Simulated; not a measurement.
# TlI: response to strain

TlI is deformed so: equal xx and yy strain of -2 %. What stress and forces result, by LAPW, PAW and all-electron datasets made for the crystal?

Computed with an electronic-structure code (DFT LDA, scalar-relativistic, unless a step's input says otherwise).

## (1) The system as given

Symmetry: Pm-3m, No. 221, cubic system. Conventional cell: a = 4.198 Å, b = 4.198 Å, c = 4.198 Å, α = 90.00°, β = 90.00°, γ = 90.00°. Tl (site symmetry m-3m) is surrounded by 8 I at 3.64 Å. I (site symmetry m-3m) has 8 Tl at 3.64 Å as nearest neighbours.

Coordinates:

```xyz
2
Lattice="4.1980 0.0000 0.0000 0.0000 4.1980 0.0000 0.0000 0.0000 4.1980" Properties=species:S:1:pos:R:3 pbc="T T T"
Tl    0.0000    0.0000    0.0000
I     2.0990    2.0990    2.0990
```

Atoms are numbered in the order of the input: Tl1, I2.

## (2) The deformed structure

Space group Pm-3m before, P4/mmm after.

## (3) All-electron LAPW

Contents of input.yaml:

```yaml
crystal:
  lattice:
    - [4.11404, 0.0, 0.0]
    - [0.0, 4.11404, 0.0]
    - [0.0, 0.0, 4.198]
  atoms:
    - { symbol: Tl, position: [0.0, 0.0, 0.0] }
    - { symbol: I, position: [0.5, 0.5, 0.5] }
kpoints:
  mp_grid: { grid: [6, 6, 6] }
  band_path:
    path:
      - [0.0, 0.0, 0.0]
      - [0.0, 0.5, 0.0]
      - [0.5, 0.5, 0.0]
      - [0.0, 0.0, 0.0]
      - [0.0, 0.0, 0.5]
      - [0.0, 0.5, 0.5]
      - [0.5, 0.5, 0.5]
      - [0.0, 0.0, 0.5]
      - [0.0, 0.5, 0.0]
    npoints: 5
scf:
  occupations: { method: fermi_dirac, width: 0.03 }
hamiltonian:
  xc: lda
  pseudopotentials: { kind: all_electron, lapw: { basis_error: 0.0005 } }
output:
  forces: true
  stress: true
  eigenvalues: true
```

Started as:

```console
$ dft run input.yaml --threads 1 --pin off --max-ram 3072MiB --backend cpu --events-out ev --progress --plain --runs-dir out
```

The log of the run, cut to the lines that bear on the results:

```text
LAPW: plane waves up to 6.157 Å⁻¹, error target 5.0e-4 eV per atom; small_component_spin mean_spin; I in spheres of 1.724 Å, 25 of its electrons in bands, Dirac shells []; Tl in spheres of 1.863 Å, 35 of its electrons in bands, Dirac shells []
[...]
Pseudopotentials: kind: all_electron
Pseudopotential: Tl, LAPW, valence charge 35, Koelling and Harmon's equation, gaussian nucleus
Pseudopotential: I, LAPW, valence charge 25, Koelling and Harmon's equation, gaussian nucleus
Functional definition: SPW92
[...]
Crystal: 2 atoms, lattice volume = 71.053 Å³
Basis set: ecut = 144.42380913307426 eV, 257 PW (Γ), exchange–correlation at level 2
Bands: 36, of which v1, the nominal top of the filled ones, is band 30 counted from 1 (29 counted from 0)
Symmetry: 16 space group operations
Space group: P4/mmm (ITA 123), of the structure as read, at distance tolerance 4.1e-5 Å
k-points: 40 of 216
[...]
SCF iter   1: F=—  HF=-743965.064992 eV  |F-HF|=—  |Δ(HF+E_count)|=         —  Δρ=1.05e-2  dr2=2.56e-1  ethr=4.27e-4  ⟨swp⟩=2.8  Hψ=8844  notcnv=0
[...]
SCF iter   8: F=-743964.937906 eV  HF=-743964.937906 eV  |F-HF|=3.69e-8  |Δ(HF+E_count)|=   2.07e-7  Δρ=7.50e-6  dr2=8.07e-8  ethr=1.86e-9  ⟨swp⟩=2.0  Hψ=4280  notcnv=0
[...]
NSCF: frozen V_eff on 41 k-points
SCF converged after 8 iterations
Free energy (F): -743964.937906 eV
[...]
E sigma→0 (E₀):  -743964.937906 eV
Fermi energy:    10.144478 eV
[...]
--- Forces (eV/Å), atoms counted from 1 ---
  atom   1  Tl    -0.00000000     0.00000000     0.00000000
  atom   2  I      0.00000000     0.00000000     0.00000000
[...]
--- Stress (GPa, compression-positive) ---
       -1.211938       0.000000       0.000000
        0.000000      -1.211938       0.000000
        0.000000       0.000000      -1.712329
  P = ⅓ Tr σ = -1.3787 GPa (-13.787 kbar)
--- Band table (eV; the first three rows and the last of 40) ---
[...]
```

Run time: 12 s. Hardware: 1 thread of Intel Xeon Platinum 8488C (Sapphire Rapids), shared host; peak memory 0.36 GiB.


## (4) Frozen-core PAW

Contents of input.yaml:

```yaml
crystal:
  lattice:
    - [4.11404, 0.0, 0.0]
    - [0.0, 4.11404, 0.0]
    - [0.0, 0.0, 4.198]
  atoms:
    - { symbol: Tl, position: [0.0, 0.0, 0.0] }
    - { symbol: I, position: [0.5, 0.5, 0.5] }
kpoints:
  mp_grid: { grid: [6, 6, 6] }
scf:
  occupations: { method: fermi_dirac, width: 0.03 }
hamiltonian:
  xc: lda
  pseudopotentials: { kind: paw }
output:
  forces: true
  stress: true
  eigenvalues: true
  efg: { contact_densities: true }
  write_density: true
  write_potential: true
  elf: true
  volumetric_format: npy
```

Started as:

```console
$ dft run input.yaml --threads 1 --pin off --max-ram 3072MiB --backend cpu --events-out ev --progress --plain --runs-dir out
```

The log of the run, cut to the lines that bear on the results:

```text
I, Tl: output.efg is read without spin–orbit coupling, which moves field gradients at and beside such atoms by some per cent and up to a factor of two; PAW files take it under magnetization.noncollinear and magnetization.spin_orbit
[...]
Pseudopotentials: kind: paw
Pseudopotential: Tl, paw, valence charge 13, recommended cutoff 420 eV (normal)
Pseudopotential: I, paw, valence charge 17, recommended cutoff 420 eV (normal)
[... 1 set-up line as earlier in the session ...]
[...]
Crystal: 2 atoms, lattice volume = 71.053 Å³
Basis set: ecut = 420 eV, 1359 PW (Γ)
Bands: 19, of which v1, the nominal top of the filled ones, is band 15 counted from 1 (14 counted from 0)
[... 2 set-up lines as earlier in the session ...]
k-points: 40 of 216
[...]
  atom   1  Tl     0.00000000     0.00000000     0.00000000
  atom   2  I      0.00000000     0.00000000     0.00000000
[...]
--- Stress (GPa, compression-positive) ---
       -1.218481       0.000000       0.000000
        0.000000      -1.218481       0.000000
        0.000000       0.000000      -1.719578
  P = ⅓ Tr σ = -1.3855 GPa (-13.855 kbar)
--- PAW observables at the nuclei: V_zz in 10²¹ V/m², potentials from the cell's mean, atoms counted from 1 ---
  atom   1  Tl V_zz =    -0.420480   η = 0.0000   by run symmetry: allowed
            electrostatic potential = -17130.925955 V   contact ρ = 15225561.292375 e/Å³
  atom   2  I  V_zz =    +2.073442   η = 0.0000   by run symmetry: allowed
            electrostatic potential = -8889.952629 V   contact ρ = 1597662.991285 e/Å³
--- Band table (eV; the first three rows and the last of 40) ---
  k-point 0: bands = ["-37.3144", "-37.3133", "-37.3133", "-37.3086", "-37.3085", "-5.6145", "-3.8398", "-3.8247", "-3.7096", "-3.7096", "-3.7094", "1.7992", "5.2115", "5.4015", "5.4015", "12.0027", "12.1294", "12.8672", "12.9982"]
[...]
```

Run time: 5.2 s. Hardware: 1 thread of Intel Xeon Platinum 8488C (Sapphire Rapids), shared host; peak memory 0.47 GiB.

In short: pressure -1.39 GPa; gap on the k mesh 1.30 eV; Vzz Tl1 -0.42 (η = 0.00), I2 2.07 (η = 0.00) (10²¹ V/m²).

Density in a lattice plane of the grid's cell (edges 4.11 and 4.20 Å, at 0.000 of the third edge), which holds Tl.

Ten even steps from '0' (0.03 e/Å³) to '9' (9.05 e/Å³):
```
875321000000000000012357
543210000000000000001234
322110000000000000001122
111000000000000000000011
000000000000000000000000
000000000000000000000000
000000000000000000000000
000000000000000000000000
000000000000000000000000
000000000000000000000000
000000000000000000000000
000000000000000000000000
000000000000000000000000
000000000000000000000000
000000000000000000000000
111000000000000000000011
322110000000000000001122
543210000000000000001234
875321000000000000012357
986421000000000000012468
```
Columns run along the first of these edges and rows up along the second, over one cell in 24 and 20 even steps from the bottom left corner. Atoms in the plane (fractional): Tl at (0.00, 0.00).

ELF in the same plane.

Values, 12 rows by 12 columns:
```
0.03 0.13 0.39 0.40 0.28 0.08 0.03 0.08 0.28 0.40 0.39 0.13
0.33 0.39 0.42 0.33 0.18 0.06 0.03 0.06 0.18 0.33 0.42 0.39
0.41 0.39 0.33 0.21 0.08 0.04 0.04 0.04 0.08 0.21 0.33 0.39
0.30 0.27 0.17 0.08 0.05 0.05 0.05 0.05 0.05 0.08 0.17 0.27
0.08 0.07 0.05 0.04 0.05 0.06 0.06 0.06 0.05 0.04 0.05 0.07
0.02 0.02 0.03 0.04 0.05 0.06 0.07 0.06 0.05 0.04 0.03 0.02
0.08 0.07 0.05 0.04 0.05 0.06 0.06 0.06 0.05 0.04 0.05 0.07
0.30 0.27 0.17 0.08 0.05 0.05 0.05 0.05 0.05 0.08 0.17 0.27
0.41 0.39 0.33 0.21 0.08 0.04 0.04 0.04 0.08 0.21 0.33 0.39
0.33 0.39 0.42 0.33 0.18 0.06 0.03 0.06 0.18 0.33 0.42 0.39
0.03 0.13 0.39 0.40 0.28 0.08 0.03 0.08 0.28 0.40 0.39 0.13
0.24 0.03 0.32 0.42 0.31 0.10 0.03 0.10 0.31 0.42 0.32 0.03
```
Columns run along the first of these edges and rows up along the second, over one cell in 12 and 12 even steps from the bottom left corner. Atoms in the plane (fractional): Tl at (0.00, 0.00).

Both are smooth fields of the valence electrons: close to the nuclei they are not physical.

Maxima of ELF outside the ion cores: 0.74 beside I, off the lines to its neighbours, 1.3 Å from I.

## (5) Datasets made for this crystal

Changes to input.yaml since step 4:

```diff
@@ -14,3 +14,3 @@
   xc: lda
-  pseudopotentials: { kind: paw }
+  pseudopotentials: { kind: all_electron, datasets: crystal }
 output:
@@ -20,5 +20 @@
   efg: { contact_densities: true }
-  write_density: true
-  write_potential: true
-  elf: true
-  volumetric_format: npy
```

Started as:

```console
$ dft run input.yaml --threads 1 --pin off --max-ram 3072MiB --backend cpu --events-out ev --progress --plain --runs-dir out
```

The log of the run:

```text
hamiltonian.pseudopotentials.datasets: crystal makes datasets for this crystal and solves the spheres of its atoms anew in each pass: cutoff 240.0 eV, the density's 960.0 eV; for an error of 0.50 meV an atom under PBE, 1.0 meV for the cell; an energy difference from a run of another recipe may be off by several times the error for the cell, under r2SCAN by more, where some 0.1 meV an atom stays at smaller errors; I in spheres of 1.376 Å, 7 of its electrons in bands, 10 on its site; Tl in spheres of 1.376 Å, 13 of its electrons in bands; only band paths and densities of states list, in semicore columns, the levels of the semicore shells that are solved separately: 4d of I
I, Tl: output.efg is read without spin–orbit coupling, which moves field gradients at and beside such atoms by some per cent and up to a factor of two; PAW files take it under magnetization.noncollinear and magnetization.spin_orbit
Engine: dft
[... 1 set-up line as earlier in the session ...]
Pseudopotential: Tl, paw, valence charge 13, recommended cutoff 240 eV (normal), Koelling and Harmon's equation, gaussian nucleus
Pseudopotential: I, paw, valence charge 17, recommended cutoff 240 eV (normal), Koelling and Harmon's equation, gaussian nucleus
[... 1 set-up line as earlier in the session ...]
  exchange = slater_x
  correlation = pw_c
Crystal: 2 atoms, lattice volume = 71.053 Å³
Basis set: ecut = 240 eV, 619 PW (Γ)
Bands: 14, of which v1, the nominal top of the filled ones, is band 10 counted from 1 (9 counted from 0)
[... 2 set-up lines as earlier in the session ...]
k-points: 40 of 216
Non-local potential: Tl, projectors of the file, l = 0: 1, l = 1: 1, l = 2: 2
Non-local potential: I, projectors of the file, l = 0: 1, l = 1: 1
PAW form: soft (Blöchl's): semilocal exchange-correlation on the pseudo side does not see the compensation charge
PAW one-centre angular grid: Tl, 590 points (default); XC on its mesh's 1811 points in the sphere
PAW one-centre angular grid: I, 110 points (default); XC on its mesh's 1859 points in the sphere
Initial density: superposition of atomic densities (neutral atoms: chi_scale 0, normalization atom)
Initial wavefunctions: pseudopotential atomic-orbital guess
Functional: x = slater, c = lda
iter 1 solved again at ethr=2.27e-3 eV; its pass at ethr=1.00e-1 eV (dr2=4.54e-1 eV) is discarded
SCF iter   1: F=—  HF=-743965.102270 eV  |F-HF|=—  |Δ(HF+E_count)|=         —  Δρ=1.31e-2  dr2=4.15e-1  ethr=2.27e-3  ⟨swp⟩=4.6  Hψ=3155  notcnv=0
preconditioner: auto → Resta (q_TF=auto, 2.209 Å⁻¹)  ε∞=3.7  [insulator: Δε(μ)=1.621 eV  Ē_g=11.967 eV  σ=0.030 eV  W_gap=1.00  n_scr=18 (ndim 8)  ℏωp=19.7 eV  f_vac=0.000  D(μ)=0.00/eV (n_scr^D=0)  ε∞_Penn≈3.7]
SCF iter   2: F=—  HF=-743964.976780 eV  |F-HF|=—  |Δ(HF+E_count)|=   1.25e-1  Δρ=6.00e-3  dr2=8.51e-2  ethr=2.07e-3  ⟨swp⟩=3.0  Hψ=1256  notcnv=0
iter 3 solved again at ethr=1.95e-5 eV; its pass at ethr=4.26e-4 eV (dr2=3.91e-3 eV) is discarded
SCF iter   3: F=—  HF=-743964.940136 eV  |F-HF|=—  |Δ(HF+E_count)|=   3.66e-2  Δρ=2.01e-3  dr2=3.86e-3  ethr=1.95e-5  ⟨swp⟩=2.1  Hψ=2640  notcnv=0  defer=1
SCF iter   4: F=—  HF=-743964.938337 eV  |F-HF|=—  |Δ(HF+E_count)|=   1.80e-3  Δρ=1.03e-3  dr2=9.31e-4  ethr=1.93e-5  ⟨swp⟩=2.0  Hψ=968  notcnv=0  defer=1
SCF iter   5: F=—  HF=-743964.938049 eV  |F-HF|=—  |Δ(HF+E_count)|=   2.88e-4  Δρ=1.65e-4  dr2=1.78e-5  ethr=4.65e-6  ⟨swp⟩=3.0  Hψ=1422  notcnv=0  defer=1
SCF iter   6: F=—  HF=-743964.938045 eV  |F-HF|=—  |Δ(HF+E_count)|=   4.15e-6  Δρ=2.95e-5  dr2=4.17e-7  ethr=8.89e-8  ⟨swp⟩=3.0  Hψ=1318  notcnv=0
SCF iter   7: F=—  HF=-743964.938045 eV  |F-HF|=—  |Δ(HF+E_count)|=   4.09e-7  Δρ=1.31e-5  dr2=8.86e-8  ethr=2.08e-9  ⟨swp⟩=3.0  Hψ=1305  notcnv=0
SCF iter   8: F=-743964.938045 eV  HF=-743964.938045 eV  |F-HF|=1.30e-8  |Δ(HF+E_count)|=   3.07e-8  Δρ=3.29e-6  dr2=8.92e-9  ethr=4.43e-10  ⟨swp⟩=3.0  Hψ=1086  notcnv=0
SCF 1 converged in 8 iterations: F = -743964.938045 eV  dr2 = 8.92e-9
  Residual-converged pass: ⟨swp⟩=3.0  Hψ=1206  notcnv=0  max |occ|·‖R‖ = 5.2e-6 eV (tolerance 5.3e-6 eV)  dr2=9.40e-9  dr2_onsite=1.21e-8  max |Δocc| = 1.7e-16
SCF converged after 8 iterations
Free energy (F): -743964.938045 eV
Harris-Foulkes:  -743964.938045 eV  (|F-HF|=1.30e-8)
Internal energy: -743964.938045 eV  (E = F + TS)
E sigma→0 (E₀):  -743964.938045 eV
Past the cutoff: the bands carry plane waves up to 1.75 times it, of which those up to 1.5 times it add -0.000367 eV an atom, each by itself; the spheres take 0.000688 eV an atom off the energy for waves past 1.75 times it
By the cutoff:   a pressure is off by up to 0.008 GPa (1.2 times the spheres' own share and the shells' term, over an atom's volume, and 0.004 GPa: a bound that held against runs at twice the plane waves)
Past the cutoffs: a stress includes 0.0009 GPa for waves and charges beyond them, in addition to the slope of what the spheres take
In the spheres:  the bands' charges fall short by 3.1e-6 e at most (sound up to 1e-3), those of shells solved beside the bands by 1.8e-7 e (sound up to 5e-4)
Fermi energy:    10.144491 eV
--- Per-component energies (eV) ---
  The terms above E_closure are by the made datasets' own strengths, without shells solved beside the bands.
--- Forces (eV/Å), atoms counted from 1 ---
  atom   1  Tl     0.00000000     0.00000000     0.00000000
  atom   2  I      0.00000000     0.00000000     0.00000000
  max |Σ_I F_I| component: 1.10e-29 eV/Å
--- Stress (GPa, compression-positive) ---
       -1.213013       0.000000       0.000000
        0.000000      -1.213013       0.000000
        0.000000       0.000000      -1.713264
  P = ⅓ Tr σ = -1.3798 GPa (-13.798 kbar)
  It holds what live shells' own plane waves past their cutoff add
--- PAW observables at the nuclei: V_zz in 10²¹ V/m², potentials from the cell's mean, atoms counted from 1 ---
  atom   1  Tl V_zz =    -0.444947   η = 0.0000   by run symmetry: allowed
            electrostatic potential = -17124.323887 V   contact ρ = 15215058.068349 e/Å³
  atom   2  I  V_zz =    +2.086361   η = 0.0000   by run symmetry: allowed
            electrostatic potential = -8885.643088 V   contact ρ = 1597433.147218 e/Å³
--- Band table (eV; the first three rows and the last of 40) ---
  k-point 0: bands = ["-2.6058", "-0.8317", "-0.8171", "-0.7020", "-0.7020", "-0.7015", "4.8130", "8.2236", "8.4134", "8.4134", "15.0136", "15.1404"]
  k-point 1: bands = ["-2.5197", "-0.8300", "-0.7952", "-0.7128", "-0.7128", "-0.7008", "4.4668", "8.3885", "8.5547", "8.5547", "14.1321", "15.2939"]
  k-point 2: bands = ["-2.3312", "-0.8265", "-0.7526", "-0.7341", "-0.7341", "-0.6992", "3.8161", "8.8760", "8.8760", "8.9276", "12.2692", "14.5512"]
  k-point 39: bands = ["-1.7089", "-0.8134", "-0.8055", "-0.8055", "-0.6515", "-0.6483", "5.9230", "7.5093", "7.5093", "7.5867", "10.7698", "10.7698"]
```

It took 5.6 s on 1 thread of Intel Xeon Platinum 8488C (Sapphire Rapids), shared host; peak memory 0.52 GiB.

In short: pressure -1.38 GPa; gap on the k mesh 1.30 eV; Vzz Tl1 -0.44 (η = 0.00), I2 2.09 (η = 0.00) (10²¹ V/m²).

## (6) Side by side

Stress (GPa, compression positive):

```csv
method,xx,yy,zz,yz,xz,xy
LAPW,-1.21,-1.21,-1.71,0.00,0.00,0.00
PAW,-1.22,-1.22,-1.72,0.00,0.00,0.00
crystal datasets,-1.21,-1.21,-1.71,0.00,0.00,0.00
```

```
          method  pressure (GPa)  gap on the k mesh (eV)  Vzz Tl1 (10²¹ V/m²)  Vzz I2 (10²¹ V/m²)  SCF cycles, all passes
            LAPW           -1.38                    1.30                    –                   –                       8
             PAW           -1.39                    1.30                -0.42                2.07                       6
crystal datasets           -1.38                    1.30                -0.44                2.09                       8
```

## (7) Outcome

| quantity | value |
| --- | --- |
| pressure | LAPW -1.38, PAW -1.39, crystal datasets -1.38 GPa |
| largest shear or deviatoric stress (LAPW) | 0.33 GPa |

What this shows: The largest part of the stress beyond the pressure is 0.33 GPa in size, in the zz component; the atoms are carried along and not relaxed. No run of the undeformed cell stands beside it, so the pressure holds what the given cell had before the change. PAW: stress within 0.01 GPa of LAPW. Crystal datasets: stress within 0.01 GPa of LAPW. Spin-orbit coupling is left out, though the cell holds Tl; in elements this heavy it can shift bands and gaps by tenths of an eV.

These are semilocal Kohn-Sham gaps, which aren't the measured quantity. Such gaps usually fall short of the measured ones; spin-orbit coupling, left out here, narrows gaps with I, Tl, so the two errors partly cancel.
